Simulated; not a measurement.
# GeP2H (quartet): correlated methods under varied settings at a displaced geometry (v1)

Aim: run GeP2H (quartet) at one geometry under a spread of methods and options, and see what each costs and gives.

Computed with an electronic-structure code, Gaussian basis. Level: the settings change from run to run.

28 further runs of the same task are left out: 5 for a known fault of the program, 12 that didn't finish, 11 set aside as unsound or not needed. Runs told in other sessions of the task aren't counted.

## 1. The geometry

The geometry is a PBE0/def2-TZVP stationary point (not a proven minimum) with its atoms shifted at random (size 0.040 Å). No spin-orbit coupling is included. The filled d shell of Ge may be among the frozen orbitals whatever the setting's name suggests.

4 atoms, charge 0, spin multiplicity 4.

Atoms are counted from 1 here; the program's logs count them from 0.

Bond lengths: Ge1–P2 2.292 Å, P2–P3 2.049 Å, P3–H4 1.366 Å. Angles: Ge1–P2–P3 114.6°, P2–P3–H4 97.1°.

Geometry (Å):

```
Ge   -0.01016   -0.15924    1.33833
P    -0.01099    0.83352   -0.72783
P     0.03697   -0.47487   -2.30347
H    -0.06581    0.45530   -3.29905
```

## 2. CCSDT(Q)/STO-3G

The input, in.yaml:

```yaml
crystal:
  periodic: [false, false, false]
  atoms:
    - {symbol: Ge, position_ang: [-0.010162, -0.159243, 1.338326]}
    - {symbol: P, position_ang: [-0.010995, 0.833515, -0.727828]}
    - {symbol: P, position_ang: [0.036969, -0.474872, -2.303471]}
    - {symbol: H, position_ang: [-0.065808, 0.455304, -3.299051]}
basis:
  gaussian: {orbitals: STO-3G}
magnetization: {spin_polarized: false, initial_magnetization: 3}
hamiltonian: {xc: {name: B3LYP}}
correlation: {method: ccsdt_q, electrons: outside_noble_gas}
```

Started as:

```sh
> dft run in.yaml --threads 1 --pin off --events-out ev --progress --plain --max-ram 2393MiB
```

Log (excerpt; [...] marks lines left out):

```text
Functional definition: B3LYP
  name "B3LYP"
  cite "Stephens, Devlin, Chabalowski & Frisch, J. Phys. Chem. 98, 11623 (1994) doi:10.1021/j100096a001"
  cite "Becke, Phys. Rev. A 38, 3098 (1988) doi:10.1103/PhysRevA.38.3098"
  cite "Lee, Yang & Parr, Phys. Rev. B 37, 785 (1988) doi:10.1103/PhysRevB.37.785"
  cite "Vosko, Wilk & Nusair, Can. J. Phys. 58, 1200 (1980) doi:10.1139/p80-159"
[...]
556 factors; integrals over basis functions are off by at most 3.5e-8 eV
[...]
mean field -74244.57707714 eV, -2728.4378828029 hartree, gradient 2.5e-6 eV, S^2 3.750000; 6 other end points of the search recorded, 0 dependent functions left out
unrestricted determinant -74179.27674006 eV, -2726.0381396775 hartree, S^2 4.3581
24 core orbitals not correlated, not the lowest: weight in the atoms' cores, before any rotation towards them, 0.647 or more for the frozen orbitals, at most 0.070 for the correlated occupied ones
reference -74176.21906759 eV, -2725.9257722868 hartree; 9, 6 occupied and 4, 7 virtual orbitals, 556 factors
second order -3.26769088 eV of doubles, -0.31209261 eV of singles
cycle   1  -3.80965839 eV  change   -3.7e-1 eV  update   1.3e-1
[...]
cycle  40  -4.80260028 eV  change    5.3e-7 eV  update   1.1e-6
perturbative correction -0.03395708 eV, -0.0012478998 hartree
WARN: the results are in doubt because among natural orbitals the method converges to other amplitudes
Total energy: -74181.05562495 eV, -2726.1035124916 hartree
In doubt: among natural orbitals the method converges to other amplitudes
```

Run time: 11 s. Hardware: 1 thread of Arm Neoverse V1, shared host.

From the report: correlation -4.8366 eV; T1 0.136; largest double amplitude 0.20. The orbitals are Kohn-Sham ones, so correlation energy and T1 don't compare with those on Hartree-Fock orbitals. The program marks this result as in doubt; its last lines say why.

## 3. HF (ROHF)/STO-3G

in.yaml: that of step 2 with these lines changed.

```diff
@@ -10,3 +10,5 @@
 magnetization: {spin_polarized: false, initial_magnetization: 3}
-hamiltonian: {xc: {name: B3LYP}}
-correlation: {method: ccsdt_q, electrons: outside_noble_gas}
+hamiltonian: {xc: hf}
+accuracy: high
+scf: {lower_state_search: light}
+output: {orbitals: {seedname: orbitals}}
```

Same command.

Log (excerpt; [...] marks lines left out):

```text
Functional definition: HF
  name "HF"
  cite "Fock, Z. Phys. 61, 126 (1930) doi:10.1007/BF01340294"
  parent pbe
[...]
579 factors; integrals over basis functions are off by at most 5.0e-9 eV
[...]
mean field -74178.70530332 eV, -2726.0171397645 hartree, gradient 2.3e-8 eV, S^2 3.750000; 5 other end points of the search recorded, 0 dependent functions left out
reference -74178.70530332 eV, -2726.0171397645 hartree; 33, 30 occupied and 4, 7 virtual orbitals, 579 factors
Total energy: -74178.70530332 eV, -2726.0171397645 hartree
```

Wall time 2.6 s (1 thread of Arm Neoverse V1, shared host).

## 4. CASCI(7,6)/STO-3G

in.yaml: that of step 3 with these lines changed.

```diff
@@ -10,5 +10,3 @@
 magnetization: {spin_polarized: false, initial_magnetization: 3}
-hamiltonian: {xc: hf}
-accuracy: high
-scf: {lower_state_search: light}
-output: {orbitals: {seedname: orbitals}}
+correlation: {active_space: {window: {electrons: 7, orbitals: 6}, fixed_orbitals: true}}
+scf: {lower_state_search: off}
```

Launched as before.

Log (excerpt; [...] marks lines left out):

```text
Functional definition: HF
  name "HF"
  cite "Fock, Z. Phys. 61, 126 (1930) doi:10.1007/BF01340294"
  parent pbe
[...]
378 factors; integrals over basis functions are off by at most 1.9e-5 eV
[...]
mean field -74178.70517419 eV, -2726.0171350194 hartree, gradient 2.0e-6 eV, S^2 3.750000; 0 other end points of the search recorded, 0 dependent functions left out
reference -74178.70517419 eV, -2726.0171350194 hartree; 33, 30 occupied and 4, 7 virtual orbitals, 378 factors
state -74179.44159972 eV, -2726.0441981582 hartree
Total energy: -74179.44159972 eV, -2726.0441981582 hartree
Checks for a lower state left out: stability, starts, cluster_reference, orbital_swaps, neighbouring_geometries, increment
```

Run time: 0.48 s. Hardware: 1 thread of Arm Neoverse V1, shared host.

From the report: 90 determinants; active occupations 1.97, 1.80, 1.05, 1.00, 0.97, 0.21.

## 5. CASCI(5,6)/STO-3G

in.yaml: that of step 4 with these lines changed.

```diff
@@ -10,3 +10,2 @@
 magnetization: {spin_polarized: false, initial_magnetization: 3}
-correlation: {active_space: {window: {electrons: 7, orbitals: 6}, fixed_orbitals: true}}
-scf: {lower_state_search: off}
+correlation: {active_space: {window: {electrons: 5, orbitals: 6}, fixed_orbitals: true}}
```

The command is unchanged.

Log:

```text
Functional definition: HF
  name "HF"
  cite "Fock, Z. Phys. 61, 126 (1930) doi:10.1007/BF01340294"
  parent pbe
  exchange = exact_x
  correlation = 0
378 factors; integrals over basis functions are off by at most 1.9e-5 eV
mean field evaluation 1: about -74177.6236 eV, gradient 7.5e0 eV
mean field evaluation 2: about -74177.6518 eV, gradient 7.5e0 eV
mean field evaluation 4: about -74178.2517 eV, gradient 1.5e0 eV
mean field evaluation 8: about -74178.5680 eV, gradient 6.1e-1 eV
mean field evaluation 16: about -74178.7051 eV, gradient 1.4e-1 eV
mean field evaluation 32: about -74178.6630 eV, gradient 5.7e-1 eV
mean field evaluation 64: about -74178.3405 eV, gradient 2.2e-1 eV
mean field evaluation 96: about -74178.5913 eV, gradient 1.7e-1 eV
mean field -74178.70517419 eV, -2726.0171350194 hartree, gradient 2.0e-6 eV, S^2 3.750000; 13 other end points of the search recorded, 0 dependent functions left out
reference -74178.70517419 eV, -2726.0171350194 hartree; 33, 30 occupied and 4, 7 virtual orbitals, 378 factors
state -74179.26825883 eV, -2726.0378279982 hartree
Total energy: -74179.26825883 eV, -2726.0378279982 hartree
```

Run time: 3.3 s. Hardware: 1 thread of Arm Neoverse V1, shared host.

From the report: 90 determinants; active occupations 1.85, 1.04, 1.00, 0.95, 0.14, 0.01.

## 6. NEVPT2(3,6)/6-31G

in.yaml: that of step 5 with these lines changed.

```diff
@@ -8,4 +8,4 @@
 basis:
-  gaussian: {orbitals: STO-3G}
+  gaussian: {orbitals: 6-31G, point_charges: [{charge: -1.00, position_ang: [3.497, 0.180, 0.680]}]}
 magnetization: {spin_polarized: false, initial_magnetization: 3}
-correlation: {active_space: {window: {electrons: 5, orbitals: 6}, fixed_orbitals: true}}
+correlation: {method: sc_nevpt2, electrons: valence, active_space: {window: {electrons: 3, orbitals: 6}, states: [{multiplicity: 4, weights: [1, 1]}], root: 1}}
```

Same command.

Log (excerpt; [...] marks lines left out):

```text
Functional definition: HF
  name "HF"
  cite "Fock, Z. Phys. 61, 126 (1930) doi:10.1007/BF01340294"
  parent pbe
[...]
1017 factors; integrals over basis functions are off by at most 9.4e-8 eV
[...]
mean field -75019.49870845 eV, -2756.9157274929 hartree, gradient 2.7e-6 eV, S^2 3.750000; 8 other end points of the search recorded, 0 dependent functions left out
reference -75019.49870845 eV, -2756.9157274929 hartree; 33, 30 occupied and 24, 27 virtual orbitals, 1017 factors
state -75019.51039562 eV, -2756.9161569884 hartree
state -75018.48677777 eV, -2756.8785397264 hartree
state -75019.51039562 eV, -2756.9161569884 hartree; corrected -75026.99776013 eV, -2757.1913125593 hartree
state -75018.48677777 eV, -2756.8785397264 hartree; corrected -75025.83421249 eV, -2757.1485529721 hartree
Total energy: -75025.83421249 eV, -2757.1485529721 hartree
```

Run time: 14 s. Hardware: 1 thread of Arm Neoverse V1, shared host.

From the report: 20 determinants; active occupations (of the averaged states) 1.00, 1.00, 0.50, 0.50, 0.00, 0.00.

## 7. CCSD on UHF/cc-pVDZ

The input, in.yaml:

```yaml
crystal:
  periodic: [false, false, false]
  atoms:
    - {symbol: Ge, position_ang: [-0.010162, -0.159243, 1.338326]}
    - {symbol: P, position_ang: [-0.010995, 0.833515, -0.727828]}
    - {symbol: P, position_ang: [0.036969, -0.474872, -2.303471]}
    - {symbol: H, position_ang: [-0.065808, 0.455304, -3.299051]}
basis:
  gaussian: {orbitals: cc-pVDZ}
magnetization: {spin_polarized: true, initial_magnetization: 3}
correlation: {method: ccsd, electrons: outside_noble_gas}
```

Same command.

Log (excerpt; [...] marks lines left out):

```text
Functional definition: HF
  name "HF"
  cite "Fock, Z. Phys. 61, 126 (1930) doi:10.1007/BF01340294"
  parent pbe
[...]
758 factors; integrals over basis functions are off by at most 1.1e-3 eV
[...]
mean field -75030.64098079 eV, -2757.3251984488 hartree, gradient 3.9e-6 eV, S^2 4.006509; 12 other end points of the search recorded, 0 dependent functions left out
determinant -75030.64098079 eV, -2757.3251984488 hartree, with singles and doubles -75039.07309690 eV, -2757.6350730004 hartree
determinant -75030.09980040 eV, -2757.3053104366 hartree, with singles and doubles -75038.01444152 eV, -2757.5961681330 hartree
determinant -75029.76371022 eV, -2757.2929593502 hartree, with singles and doubles -75037.93402993 eV, -2757.5932130614 hartree
determinant -75028.63399378 eV, -2757.2514430367 hartree, with singles and doubles -75037.36619292 eV, -2757.5723454362 hartree
24 core orbitals not correlated: weight in the atoms' cores, before any rotation towards them, 0.999 or more for the frozen orbitals, at most 0.000 for the correlated occupied ones
reference -75030.64098079 eV, -2757.3251984488 hartree; 9, 6 occupied and 35, 38 virtual orbitals, 758 factors
second order -7.11268067 eV of doubles, -0.00000000 eV of singles
cycle   1  -8.43349645 eV  change   -1.4e-3 eV  update   4.5e-3
[...]
cycle  11  -8.44058778 eV  change    4.7e-6 eV  update   1.6e-5
Total energy: -75039.08156857 eV, -2757.6353843286 hartree
```

Run time: 41 s. Hardware: 1 thread of Arm Neoverse V1, shared host.

From the report: ⟨S²⟩ of the determinant 4.007 (pure quartet: 3.75); correlation -8.4406 eV; T1 0.046; largest double amplitude 0.09.

(Part 1 of 2 ends here.)
